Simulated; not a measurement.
# BGaH5NSi: a spread of methods and bases, part 2 of 2

Gaussian basis; the settings change from run to run. Earlier steps stand in the parts before.

**7. SPW92/aug-cc-pVTZ**

Options: coordinates scaled by 1.05.

The input, in.yaml:

```yaml
crystal:
  periodic: [false, false, false]
  atoms:
    - {symbol: B, position_ang: [-0.228621, 1.494210, 0.066145]}
    - {symbol: N, position_ang: [-0.530721, 0.110752, -0.353179]}
    - {symbol: Si, position_ang: [0.512202, -1.319855, 0.137499]}
    - {symbol: Ga, position_ang: [-1.508077, 3.382904, -0.515415]}
    - {symbol: H, position_ang: [0.816063, 1.588560, 0.793547]}
    - {symbol: H, position_ang: [-1.376951, -0.088004, -0.960570]}
    - {symbol: H, position_ang: [1.966835, -1.143707, -0.392248]}
    - {symbol: H, position_ang: [-0.110363, -2.612763, -0.482259]}
    - {symbol: H, position_ang: [0.552452, -1.460607, 1.688629]}
basis:
  gaussian: {orbitals: aug-cc-pVTZ}
hamiltonian: {xc: {name: SPW92}}
output: {forces: true}
```

Command:

```console
$ dft run in.yaml --threads 2 --pin off --events-out ev --progress --plain --max-ram 4352MiB
```

What it wrote:

```text
Functional definition: SPW92
  name "SPW92"
  cite "Dirac, Proc. Camb. Phil. Soc. 26, 376 (1930) doi:10.1017/S0305004100016108"
  cite "Slater, Phys. Rev. 81, 385 (1951) doi:10.1103/PhysRev.81.385"
  cite "Perdew & Wang, Phys. Rev. B 45, 13244 (1992) doi:10.1103/PhysRevB.45.13244"
  exchange = slater_x
  correlation = pw_c
1531 factors; their error is unknown
mean field evaluation 1: about -62356.8109 eV, gradient 7.8e1 eV
mean field evaluation 2: about -62174.4751 eV, gradient 1.9e2 eV
mean field evaluation 4: about -62367.6784 eV, gradient 2.6e1 eV
mean field evaluation 8: about -62370.2012 eV, gradient 4.9e-1 eV
mean field evaluation 16: about -62370.1648 eV, gradient 1.0e-3 eV
mean field -62370.16480796 eV, -2292.0612806765 hartree, gradient 5.3e-5 eV, S^2 0.000000; 0 other end points of the search recorded, 0 dependent functions left out
the calculation of the forces begins
reference -62370.16488980 eV, -2292.0612836839 hartree; 31, 31 occupied and 285, 285 virtual orbitals, 1531 factors
Total energy: -62370.16488980 eV, -2292.0612836839 hartree
Atom 0 at    -0.228621     1.494210     0.066145 Å, force    -0.153891    -1.651768    -0.358712 eV/Å
Atom 1 at    -0.530721     0.110752    -0.353179 Å, force     0.348100     0.820986     0.365077 eV/Å
Atom 2 at     0.512202    -1.319855     0.137499 Å, force    -0.424594     0.524290    -0.207369 eV/Å
Atom 3 at    -1.508077     3.382904    -0.515415 Å, force     0.398333    -0.615342     0.176839 eV/Å
Atom 4 at     0.816063     1.588560     0.793547 Å, force    -0.786216    -0.172734    -0.563829 eV/Å
Atom 5 at    -1.376951    -0.088004    -0.960570 Å, force     1.203309     0.249972     0.857886 eV/Å
Atom 6 at     1.966835    -1.143707    -0.392248 Å, force    -0.893398    -0.059866     0.306236 eV/Å
Atom 7 at    -0.110363    -2.612763    -0.482259 Å, force     0.356949     0.774556     0.359576 eV/Å
Atom 8 at     0.552452    -1.460607     1.688629 Å, force    -0.048592     0.129906    -0.935702 eV/Å
Dipole moment:    -0.131350    -0.175101    -0.116584 e Å
```

It took 7 s on 2 threads of Arm Neoverse V1, shared host; peak memory 0.51 GiB.

Largest force 1.697 eV/Å, dipole 1.19 D.

**8. B2PLYP/aug-cc-pVDZ**

This run has charge -1, multiplicity 2, the search for lower states set to full.

The input, in.yaml:

```yaml
crystal:
  periodic: [false, false, false]
  atoms:
    - {symbol: B, position_ang: [-0.217734, 1.423057, 0.062995]}
    - {symbol: N, position_ang: [-0.505448, 0.105478, -0.336361]}
    - {symbol: Si, position_ang: [0.487812, -1.257005, 0.130952]}
    - {symbol: Ga, position_ang: [-1.436264, 3.221813, -0.490871]}
    - {symbol: H, position_ang: [0.777203, 1.512914, 0.755759]}
    - {symbol: H, position_ang: [-1.311382, -0.083814, -0.914828]}
    - {symbol: H, position_ang: [1.873176, -1.089245, -0.373570]}
    - {symbol: H, position_ang: [-0.105108, -2.488346, -0.459294]}
    - {symbol: H, position_ang: [0.526145, -1.391054, 1.608218]}
basis:
  gaussian: {orbitals: aug-cc-pVDZ}
total_charge: -1
magnetization: {spin_polarized: true, initial_magnetization: 1}
hamiltonian: {xc: {name: B2PLYP}}
scf: {lower_state_search: full}
output: {forces: true}
```

The command is unchanged.

What it wrote:

```text
Functional definition: B2PLYP
  name "B2PLYP"
  cite "Grimme, J. Chem. Phys. 124, 034108 (2006) doi:10.1063/1.2148954"
  cite "Becke, Phys. Rev. A 38, 3098 (1988) doi:10.1103/PhysRevA.38.3098"
  cite "Lee, Yang & Parr, Phys. Rev. B 37, 785 (1988) doi:10.1103/PhysRevB.37.785"
  parameter a = 0.53
  parameter c = 0.27
  exchange = (1 - a)*b88_x + a*exact_x
  correlation = (1 - c)*lyp_c + c*(mp2_os + mp2_ss)
1565 factors; integrals over basis functions are off by at most 7.9e-4 eV
mean field evaluation 1: about -62479.1023 eV, gradient 2.3e1 eV
mean field evaluation 2: about -62479.0993 eV, gradient 2.3e1 eV
mean field evaluation 4: about -62481.9564 eV, gradient 2.6e0 eV
mean field evaluation 8: about -62482.0140 eV, gradient 1.2e-1 eV
mean field evaluation 16: about -62482.0151 eV, gradient 1.5e-3 eV
mean field evaluation 32: about -62481.9664 eV, gradient 6.2e-1 eV
mean field evaluation 64: about -62480.6634 eV, gradient 1.5e0 eV
mean field evaluation 96: about -62481.7727 eV, gradient 1.5e-2 eV
mean field evaluation 128: about -62482.0151 eV, gradient 2.2e-4 eV
mean field -62482.01506466 eV, -2296.1717017951 hartree, gradient 8.6e-6 eV, S^2 0.754278; 10 other end points of the search recorded, 0 dependent functions left out
16 core orbitals not correlated: weight in the atoms' cores, before any rotation towards them, 1.000 or more for the frozen orbitals, at most 0.000 for the correlated occupied ones
reference -62482.01525019 eV, -2296.1717086136 hartree; 16, 15 occupied and 122, 123 virtual orbitals, 1565 factors
second order -15.48895532 eV of doubles, -0.00000000 eV of singles
the calculation of the forces begins
Total energy: -62486.19726813 eV, -2296.3253949381 hartree
Atom 0 at    -0.217734     1.423057     0.062995 Å, force    -0.346713     1.959358     0.065935 eV/Å
Atom 1 at    -0.505448     0.105478    -0.336361 Å, force    -0.188503    -1.368739    -0.338552 eV/Å
Atom 2 at     0.487812    -1.257005     0.130952 Å, force    -0.175845     0.336989    -0.067086 eV/Å
Atom 3 at    -1.436264     3.221813    -0.490871 Å, force     0.282545    -0.344982     0.139473 eV/Å
Atom 4 at     0.777203     1.512914     0.755759 Å, force     0.265137    -0.026872     0.175851 eV/Å
Atom 5 at    -1.311382    -0.083814    -0.914828 Å, force    -0.173806     0.002780    -0.118633 eV/Å
Atom 6 at     1.873176    -1.089245    -0.373570 Å, force     0.242080    -0.112686    -0.005591 eV/Å
Atom 7 at    -0.105108    -2.488346    -0.459294 Å, force    -0.007193    -0.302247    -0.052167 eV/Å
Atom 8 at     0.526145    -1.391054     1.608218 Å, force     0.102298    -0.143601     0.200770 eV/Å
Dipole moment:     0.317639    -1.361181     0.006906 e Å
```

Wall time 97 s (2 threads of Arm Neoverse V1, shared host); peak memory 0.95 GiB.

Largest force 1.991 eV/Å, ⟨S²⟩ 0.754.

**9. SPW92/aug-pcseg-2**

Changes to in.yaml since step 8:

```diff
@@ -13,7 +13,3 @@
 basis:
-  gaussian: {orbitals: aug-cc-pVDZ}
-total_charge: -1
-magnetization: {spin_polarized: true, initial_magnetization: 1}
-hamiltonian: {xc: {name: B2PLYP}}
-scf: {lower_state_search: full}
-output: {forces: true}
+  gaussian: {orbitals: aug-pcseg-2}
+hamiltonian: {xc: {name: SPW92}}
```

Same command.

What it wrote:

```text
Functional definition: SPW92
  name "SPW92"
  cite "Dirac, Proc. Camb. Phil. Soc. 26, 376 (1930) doi:10.1017/S0305004100016108"
  cite "Slater, Phys. Rev. 81, 385 (1951) doi:10.1103/PhysRev.81.385"
  cite "Perdew & Wang, Phys. Rev. B 45, 13244 (1992) doi:10.1103/PhysRevB.45.13244"
  exchange = slater_x
  correlation = pw_c
1463 factors; their error is unknown
mean field evaluation 1: about -62357.4134 eV, gradient 8.0e1 eV
mean field evaluation 2: about -62185.8297 eV, gradient 2.0e2 eV
mean field evaluation 4: about -62368.6635 eV, gradient 2.8e1 eV
mean field evaluation 8: about -62371.4579 eV, gradient 4.2e-1 eV
mean field evaluation 16: about -62371.4134 eV, gradient 1.0e-3 eV
mean field -62371.41342550 eV, -2292.1071665248 hartree, gradient 6.1e-5 eV, S^2 0.000000; 0 other end points of the search recorded, 0 dependent functions left out
reference -62371.41350034 eV, -2292.1071692748 hartree; 31, 31 occupied and 285, 285 virtual orbitals, 1463 factors
Total energy: -62371.41350034 eV, -2292.1071692748 hartree
```

Run time: 5.5 s. Hardware: 2 threads of Arm Neoverse V1, shared host; peak memory 0.52 GiB.

**10. BHLYP/pcseg-2**

Options: a grid of angular degree 47, D4 dispersion.

Changes to in.yaml since step 9:

```diff
@@ -13,3 +13,3 @@
 basis:
-  gaussian: {orbitals: aug-pcseg-2}
-hamiltonian: {xc: {name: SPW92}}
+  gaussian: {orbitals: pcseg-2, final_grid: {core_spheres: 20, valence_spheres: 16, degree: 47}}
+hamiltonian: {xc: {name: BHLYP}, dispersion: d4}
```

Same command.

What it wrote:

```text
Functional definition: BHLYP
  name "BHLYP"
  cite "Becke, J. Chem. Phys. 98, 1372 (1993) doi:10.1063/1.464304"
  cite "Becke, Phys. Rev. A 38, 3098 (1988) doi:10.1103/PhysRevA.38.3098"
  cite "Lee, Yang & Parr, Phys. Rev. B 37, 785 (1988) doi:10.1103/PhysRevB.37.785"
  parameter a = 0.5
  exchange = (1 - a)*b88_x + a*exact_x
  correlation = lyp_c
1380 factors; their error is unknown
mean field evaluation 1: about -62496.7520 eV, gradient 5.3e1 eV
mean field evaluation 2: about -62493.0002 eV, gradient 6.5e1 eV
mean field evaluation 4: about -62503.0077 eV, gradient 2.8e0 eV
mean field evaluation 8: about -62503.0298 eV, gradient 8.3e-2 eV
mean field evaluation 16: about -62503.7016 eV, gradient 2.2e-4 eV
mean field -62503.70155227 eV, -2296.9686655153 hartree, gradient 2.2e-5 eV, S^2 0.000000; 0 other end points of the search recorded, 0 dependent functions left out
reference -62503.70176455 eV, -2296.9686733166 hartree; 31, 31 occupied and 176, 176 virtual orbitals, 1380 factors
Total energy: -62503.98094113 eV, -2296.9789328664 hartree
```

Run time: 7.5 s. Hardware: 2 threads of Arm Neoverse V1, shared host; peak memory 0.42 GiB.

**11. The runs in one table**

```tsv
level	charge	multiplicity	geometry	functions	energy (eV)	time
r2SCAN50/def2-mTZVPP	1	2	relaxed	131	-62492.886	14 s
PBE0-DH/STO-3G	0	1	relaxed	42	-61752.738	13 s
r2SCANh/def2-SVPD	0	1	relaxed	142	-62489.593	7.5 s
PBE/def2-TZVPP	-1	2	shaken	222	-62486.928	6.5 s
BHLYP/def2-SVPD	1	2	relaxed	142	-62484.258	10 s
SPW92/aug-cc-pVTZ	0	1	scaled	316	-62370.165	7 s
B2PLYP/aug-cc-pVDZ	-1	2	relaxed	154	-62486.197	97 s
SPW92/aug-pcseg-2	0	1	relaxed	316	-62371.414	5.5 s
BHLYP/pcseg-2	0	1	relaxed	207	-62503.981	7.5 s
```

**12. Summary of results**

This closing draws on all 2 parts.

| quantity | value |
| --- | --- |
| runs | 9 |
| quickest | SPW92/aug-pcseg-2, 5.5 s |
| slowest | B2PLYP/aug-cc-pVDZ, 97 s |
| spread of total energies, same state and geometry | 751.2 eV |

In words: Run time spans a factor of 18, from SPW92/aug-pcseg-2 to B2PLYP/aug-cc-pVDZ. The jobs differ in tasks and options as well as level. Total energies at one charge and spin differ by 751 eV between levels, so only differences within one level mean anything. At the PBE0-D4/def2-TZVP geometry and in the same state, runs without warnings or point charges leave forces up to 2.37 eV/Å (PBE0-DH/STO-3G).
